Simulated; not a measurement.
# ZrTaC2(001) (R-3m bulk, slab 14 Å thick): relaxation and tunnelling images

Aim: relax ZrTaC2(001) (R-3m bulk, slab 14 Å thick), then simulate its STM images at several biases.

Program: an electronic-structure code. Level of theory: DFT PBEsol, scalar-relativistic, plane waves, PAW. These are calculated values, not measurements.

**1. The starting structure**

It takes space group P3m1 (No. 156, trigonal). The conventional cell has a = 3.233 Å, b = 3.233 Å, c = 31.518 Å, α = 90.00°, β = 90.00°, γ = 120.00°. C (site symmetry 3m) has 3 Ta at 2.25 Å as nearest neighbours. Ta (site symmetry 3m) has 6 C at 2.25 Å as nearest neighbours. Around C (site symmetry 3m) lie 3 Ta at 2.25 Å and 3 Zr at 2.33 Å. Zr (site symmetry 3m) has 6 C at 2.33 Å as nearest neighbours. Only part of the 12 independent sites is listed.

Coordinates:

```
C Ta Zr
1.0
     3.23255    0.00000    0.00000
    -1.61628    2.79947    0.00000
     0.00000    0.00000   31.51761
C Ta Zr
6 3 3
Direct
  0.66667 0.33333 0.26969
  0.00000 0.00000 0.34910
  0.33333 0.66667 0.43806
  0.66667 0.33333 0.51747
  0.00000 0.00000 0.60642
  0.33333 0.66667 0.68583
  0.33333 0.66667 0.30940
  0.00000 0.00000 0.47776
  0.66667 0.33333 0.64613
  0.66667 0.33333 0.39358
  0.33333 0.66667 0.56194
  0.00000 0.00000 0.73031
```

Slab cut from the bulk at the bulk's listed lattice constants, lower half held.

**2. Relaxing the atoms**

input.yaml

```yaml
crystal:
  lattice:
    - [3.23255176, 0.0, 0.0]
    - [-1.61627588, 2.79947195, 0.0]
    - [0.0, 0.0, 31.5176064633]
  atoms:
    - { symbol: C, position: [0.66666667, 0.33333333, 0.2696905303] }
    - { symbol: Ta, position: [0.33333333, 0.66666667, 0.3093961711] }
    - { symbol: C, position: [0.0, 0.0, 0.3491018221] }
    - { symbol: Zr, position: [0.66666667, 0.33333333, 0.3935788349] }
    - { symbol: C, position: [0.33333333, 0.66666667, 0.4380558477] }
    - { symbol: Ta, position: [0.0, 0.0, 0.4777614885] }
    - { symbol: C, position: [0.66666667, 0.33333333, 0.5174671396] }
    - { symbol: Zr, position: [0.33333333, 0.66666667, 0.5619441523] }
    - { symbol: C, position: [0.0, 0.0, 0.6064211651] }
    - { symbol: Ta, position: [0.66666667, 0.33333333, 0.6461268162] }
    - { symbol: C, position: [0.33333333, 0.66666667, 0.685832457] }
    - { symbol: Zr, position: [0.0, 0.0, 0.7303094697] }
basis:
  ecutwfc: 420.0
  fft_grid_basis: typed
kpoints:
  mp_grid: { grid: [9, 9, 1] }
hamiltonian:
  xc: pbesol
  pseudopotentials: { kind: paw }
scf:
  occupations: { method: gaussian, width: 0.1 }
output:
  forces: true
  eigenvalues: true
efield:
  axis: 3
  dipole_correction: true
  ramp_width: 0.04
relax:
  adjacent_minimum: "off"
  f_tol: 0.04
  max_steps: 40
  constraints: [{ sites: [0, 1, 2, 3, 4, 5] }]
```

Launch:

```sh
> dft run input.yaml --threads 1 --pin off --max-ram 2211MiB --backend cpu --events-out ev --progress --plain --runs-dir out
```

The program printed:

```text
Warning: RAYON_NUM_THREADS=1 ignored (pool sized by the plan → 1); use --threads N
Engine: dft, aarch64-unknown-linux-gnu
Pseudopotentials: kind: paw
Pseudopotential: C, paw, valence charge 4, recommended cutoff 420 eV (normal), C.paw
Pseudopotential: Ta, paw, valence charge 13, recommended cutoff 420 eV (normal), Ta.paw
Pseudopotential: Zr, paw, valence charge 12, recommended cutoff 420 eV (normal), Zr.paw
Functional definition: PBEsol
  exchange = pbesol_x
  correlation = pbesol_c
Crystal: 12 atoms, lattice volume = 285.217 Å³
Basis set: ecut = 420 eV, 5685 PW (Γ), exchange–correlation on 48×48×432 points (8 copies of the dense FFT grid, shifted against one another)
Bands: 62, of which v1, the nominal top of the filled ones, is band 50 counted from 1 (49 counted from 0)
Symmetry: 6 space group operations
Space group: P3m1 (ITA 156), of the structure as read, at distance tolerance 6.6e-5 Å
k-points: 12 of 81 (time reversal used)
Non-local potential: C, projectors of the file, l = 0: 2, l = 1: 2, l = 2: 1
Non-local potential: Ta, projectors of the file, l = 0: 3, l = 1: 2, l = 2: 2, l = 3: 1
Non-local potential: Zr, projectors of the file, l = 0: 3, l = 1: 2, l = 2: 2, l = 3: 2
PAW form: soft (Blöchl's): semilocal exchange-correlation on the pseudo side does not see the compensation charge
PAW frozen core: C, regenerated for the run's functional, and the local potential with it (the file was generated under x = pbe(κ = 0.804, μ = 0.2195149727645171), c = pbe(β = 0.06672455060314922))
PAW frozen core: Ta, regenerated for the run's functional, and the local potential with it (the file was generated under x = pbe(κ = 0.804, μ = 0.2195149727645171), c = pbe(β = 0.06672455060314922))
PAW frozen core: Zr, regenerated for the run's functional, and the local potential with it (the file was generated under x = pbe(κ = 0.804, μ = 0.2195149727645171), c = pbe(β = 0.06672455060314922))
PAW one-centre angular grid: C, 110 points (default); XC on 64 Gauss nodes
PAW one-centre angular grid: Ta, 590 points (default); XC on 64 Gauss nodes
PAW one-centre angular grid: Zr, 590 points (default); XC on 64 Gauss nodes
Initial density: superposition of atomic densities (neutral atoms: chi_scale 0, normalization atom), corrected by the library's trained network
Initial wavefunctions: pseudopotential atomic-orbital guess
Functional: x = pbesol(κ = 0.804, μ = 0.12345679012345678), c = pbesol(β = 0.046)
SCF iter   1: F=—  HF=-43290.233368 eV  |F-HF|=—  |Δ(HF+E_count)|=         —  Δρ=1.01e-2  dr2=1.28e1  ethr=1.77e-3  p=0.076 e·Å  D=4.83e-2 V/Å  ΔV_dip=-1.52 eV  dr2_dipole=1.22e1  V_vac-E_F(+/−)=5.19/6.71 eV  ⟨swp⟩=7.3  Hψ=3589  notcnv=0
efield: sawtooth ramp at fractional position 0.9800 (placed from the atoms, in the widest stretch of the axis that holds none; the zero of the levels goes with the place), width 0.0400; the density the first Hamiltonian is built on has a dipole p = 0.076 e·Å; the dipole correction subtracts the counter field D = 4.83e-2 V/Å, which shifts the + side's vacuum level by -1.52 eV against the − side's; the planar-averaged density in the ramp window peaks in size at 1.3e-5 e/Å³
preconditioner: auto → LDOS  [metal: Δε(μ)=0.099 eV  Ē_g=7.130 eV  σ=0.100 eV  W_gap=0.46  n_scr=52 (ndim 8)  ℏωp=15.7 eV  f_vac=0.433  D(μ)=2.98/eV (n_scr^D=12)  β→1.0]
SCF iter   2: F=—  HF=-43290.420009 eV  |F-HF|=—  |Δ(HF+E_count)|=   1.87e-1  Δρ=1.88e-2  dr2=4.57e1  ethr=1.77e-3  p=0.141 e·Å  D=8.96e-2 V/Å  ΔV_dip=-2.82 eV  dr2_dipole=3.72e1  V_vac-E_F(+/−)=4.29/7.12 eV  ⟨swp⟩=2.8  Hψ=1260  notcnv=0  defer=61  recentre
SCF iter   3: F=—  HF=-43290.063260 eV  |F-HF|=—  |Δ(HF+E_count)|=   3.57e-1  Δρ=3.68e-3  dr2=2.47e0  ethr=1.77e-3  p=0.103 e·Å  D=6.53e-2 V/Å  ΔV_dip=-2.06 eV  dr2_dipole=2.41e0  V_vac-E_F(+/−)=4.76/6.81 eV  ⟨swp⟩=2.6  Hψ=1171  notcnv=0  defer=23
SCF iter   4: F=—  HF=-43290.041052 eV  |F-HF|=—  |Δ(HF+E_count)|=   2.22e-2  Δρ=1.56e-3  dr2=9.63e-2  ethr=1.77e-3  p=0.119 e·Å  D=7.58e-2 V/Å  ΔV_dip=-2.39 eV  dr2_dipole=7.99e-2  V_vac-E_F(+/−)=4.44/6.83 eV  ⟨swp⟩=1.1  Hψ=824  notcnv=0  defer=7
SCF iter   5: F=—  HF=-43290.037012 eV  |F-HF|=—  |Δ(HF+E_count)|=   4.04e-3  Δρ=3.81e-4  dr2=3.22e-3  ethr=9.73e-5  p=0.125 e·Å  D=7.94e-2 V/Å  ΔV_dip=-2.50 eV  dr2_dipole=1.71e-3  V_vac-E_F(+/−)=4.37/6.87 eV  ⟨swp⟩=1.7  Hψ=914  notcnv=0  defer=29
SCF iter   6: F=—  HF=-43290.037250 eV  |F-HF|=—  |Δ(HF+E_count)|=   2.38e-4  Δρ=2.27e-4  dr2=5.18e-3  ethr=3.26e-6  p=0.127 e·Å  D=8.04e-2 V/Å  ΔV_dip=-2.53 eV  dr2_dipole=4.45e-3  V_vac-E_F(+/−)=4.34/6.87 eV  ⟨swp⟩=2.2  Hψ=960  notcnv=0  defer=33
SCF iter   7: F=—  HF=-43290.037208 eV  |F-HF|=—  |Δ(HF+E_count)|=   4.18e-5  Δρ=7.14e-5  dr2=5.38e-4  ethr=3.26e-6  p=0.127 e·Å  D=8.04e-2 V/Å  ΔV_dip=-2.53 eV  dr2_dipole=4.78e-4  V_vac-E_F(+/−)=4.34/6.87 eV  ⟨swp⟩=1.1  Hψ=704  notcnv=0  defer=34
SCF iter   8: F=-43290.037191 eV  HF=-43290.037204 eV  |F-HF|=1.30e-5  |Δ(HF+E_count)|=   4.10e-6  Δρ=3.56e-5  dr2=1.23e-5  ethr=4.04e-8  p=0.127 e·Å  D=8.04e-2 V/Å  ΔV_dip=-2.53 eV  dr2_dipole=2.12e-6  V_vac-E_F(+/−)=4.34/6.87 eV  ⟨swp⟩=16.2  Hψ=4168  notcnv=0
SCF 1 converged in 8 iterations: F = -43290.037191 eV  dr2 = 1.23e-5
relax step   1: F+E_penalty+E_count = -43290.03719140 eV  Δ(F+E_penalty+E_count) = +0.000e0 eV  max|allowed force component| = 1.933e0 eV/Å  Δτ_max = 0.0000 Å  (8 SCF iters, dr2 threshold 4.00e-5 eV, accepted)
[... 13 lines left out ...]
relax step   2: F+E_penalty+E_count = -43290.15224124 eV  Δ(F+E_penalty+E_count) = -1.150e-1 eV  max|allowed force component| = 1.526e0 eV/Å  Δτ_max = 0.1947 Å  (7 SCF iters, dr2 threshold 1.00e-4 eV, accepted)
[... 10 lines left out ...]
relax step   3: F+E_penalty+E_count = -43290.21964557 eV  Δ(F+E_penalty+E_count) = -6.740e-2 eV  max|allowed force component| = 2.904e-1 eV/Å  Δτ_max = 0.1172 Å  (6 SCF iters, dr2 threshold 1.00e-4 eV, accepted)
[... 8 lines left out ...]
relax step   4: F+E_penalty+E_count = -43290.22319871 eV  Δ(F+E_penalty+E_count) = -3.553e-3 eV  max|allowed force component| = 1.426e-1 eV/Å  Δτ_max = 0.0178 Å  (5 SCF iters, dr2 threshold 5.27e-6 eV, accepted)
[... 10 lines left out ...]
relax step   5: F+E_penalty+E_count = -43290.22467888 eV  Δ(F+E_penalty+E_count) = -1.480e-3 eV  max|allowed force component| = 1.924e-2 eV/Å  Δτ_max = 0.0175 Å  (7 SCF iters, accepted)
SCF converged after 7 iterations
Free energy (F): -43290.224679 eV
Harris-Foulkes:  -43290.224679 eV  (|F-HF|=2.87e-8)
Internal energy: -43290.196349 eV  (E = F + TS)
E sigma→0 (E₀):  -43290.210514 eV
Entropy (-TS):   -0.028330 eV (-2.361 meV/atom)
Fermi energy:    5.911333 eV
Dipole field:    D = 0.079474 V/Å  (p = 0.125267 e·Å, saw-weighted, corrected)
Work function:   Φ+ = 4.3627 eV   Φ− = 6.8676 eV
Levels:          The Fermi level and band energies are counted from a zero that moves with the ramp; work functions are not
--- Per-component energies (eV) ---
  E_band       = -1466.737872
  E_kinetic    = 2623.013368
  E_local      = -133503.007008  (includes V_loc(G=0)·N_el)
  E_nonlocal   = 451.048373
  E_hartree    = 65566.122190
  E_xc         = -1421.889232
  E_vxc        = -1542.817467  (∫ρ·V_xc dr)
  E_paw        = -34085.210029  (= ΣΔE_a)
  E_vpaw       = -625.456521  (= ΣTr[D̂ρ^β])
  E_aug_tail   = 0.000540  (compensation charges beyond the density's cutoff)
  E_efield     = 0.004978  (sawtooth field / dipole correction)
  E_vefield    = -1.757640  (∫n·V_field dr)
  E_ewald      = 57078.455766
  E_core_change = 1.264704  (= ΣΔE_core)
  E_smearing   = -0.028330  (= −TS)
  E_closure    = -0.000000  (closes the sum)
  Σ components = -43290.224679   (vs F -43290.224679, Δ=0.00e0)
--- Forces (eV/Å), atoms counted from 1 ---
  atom   1  C      0.00000000     0.00000000     2.75646390
  atom   2  Ta    -0.00000000     0.00000000    -2.50057825
  atom   3  C      0.00000000     0.00000000     0.18031331
  atom   4  Zr    -0.00000000     0.00000000    -0.15810141
  atom   5  C      0.00000000     0.00000000     0.14063449
  atom   6  Ta    -0.00000000     0.00000000    -0.40372161
  atom   7  C      0.00000000    -0.00000000    -0.01923572
  atom   8  Zr     0.00000000    -0.00000000     0.00638969
  atom   9  C      0.00000000     0.00000000    -0.00496589
  atom  10  Ta    -0.00000000    -0.00000000     0.00939197
  atom  11  C      0.00000000    -0.00000000    -0.01126617
  atom  12  Zr     0.00000000     0.00000000     0.00477628
  max |Σ_I F_I| component: 1.01e-4 eV/Å
--- Band table (eV; the first three rows and the last of 12) ---
  k-point 0: bands = ["-62.4927", "-62.2601", "-61.6405", "-42.7959", "-42.5703", "-42.4347", "-29.0592", "-28.8578", "-28.8529", "-28.8529", "-28.6418", "-28.6418", "-28.1882", "-27.9922", "-27.9922", "-21.1208", "-20.8990", "-20.7487", "-20.5008", "-20.5008", "-20.3316", "-20.3316", "-20.1921", "-20.1921", "-7.1186", "-6.6576", "-5.9805", "-4.7387", "-3.8968", "-2.9126", "-0.7511", "0.2486", "1.5449", "1.5603", "1.5603", "1.9125", "1.9125", "2.7502", "2.7502", "2.8147", "3.7488", "3.7488", "4.2210", "4.8670", "4.8670", "5.2163", "5.6137", "5.6697", "5.6697", "6.2694", "6.2694", "6.5531", "6.5648", "6.5648", "7.1902", "7.3378", "7.3378", "7.8381", "8.0107", "8.0107", "8.2032", "8.2032"]
[... 3 lines left out ...]
--- Relaxed structure (5 steps of the walk, 5 accepted, 0 SCFs on fresh bases) ---
  F+E_penalty+E_count = -43290.22467888 eV   max|allowed force component| = 1.924e-2 eV/Å
  atoms:
    - { symbol: C, position: [0.6666666666666666, 0.3333333333333333, 0.2696905303] }
    - { symbol: Ta, position: [0.3333333333333333, 0.6666666666666666, 0.3093961711] }
    - { symbol: C, position: [0.0, 0.0, 0.34910182210000007] }
    - { symbol: Zr, position: [0.6666666666666666, 0.3333333333333333, 0.39357883490000006] }
    - { symbol: C, position: [0.3333333333333333, 0.6666666666666666, 0.4380558477] }
    - { symbol: Ta, position: [0.0, 0.0, 0.47776148850000005] }
    - { symbol: C, position: [0.6666666666666666, 0.3333333333333333, 0.5173754121341797] }
    - { symbol: Zr, position: [0.3333333333333333, 0.6666666666666666, 0.5617743126031538] }
    - { symbol: C, position: [-2.6911549897373726e-18, 1.5997406592272138e-31, 0.6045565808833864] }
    - { symbol: Ta, position: [0.6666666666666666, 0.3333333333333333, 0.6443252968996283] }
    - { symbol: C, position: [0.3333333333333333, 0.6666666666666666, 0.6843877986753033] }
    - { symbol: Zr, position: [-1.0130358104803307e-17, 6.45766871614655e-32, 0.7232905852794103] }
```

Wall time 3.9 min (1 thread of Arm Neoverse N1, shared host); peak memory 0.56 GiB.

Relaxation path:

| step | E - E(step 1) (eV/cell) | largest force component (eV/Å) |
| --- | --- | --- |
| 1 | 0.0000 | 1.9333 |
| 2 | -0.1151 | 1.5255 |
| 3 | -0.1825 | 0.2904 |
| 4 | -0.1860 | 0.1426 |
| 5 | -0.1875 | 0.0192 |

Step 1 is the start.

The cell repeats along c, and a dipole correction in the vacuum removes the field between the copies.

Atoms 1, 2, 3, 4, 5, 6, counted from 1, stay fixed.

This gives work function 4.36 eV (top face), 6.87 eV (bottom face); dipole along +c 0.125 e·Å per cell.

(Continued in part 2 of 2.)
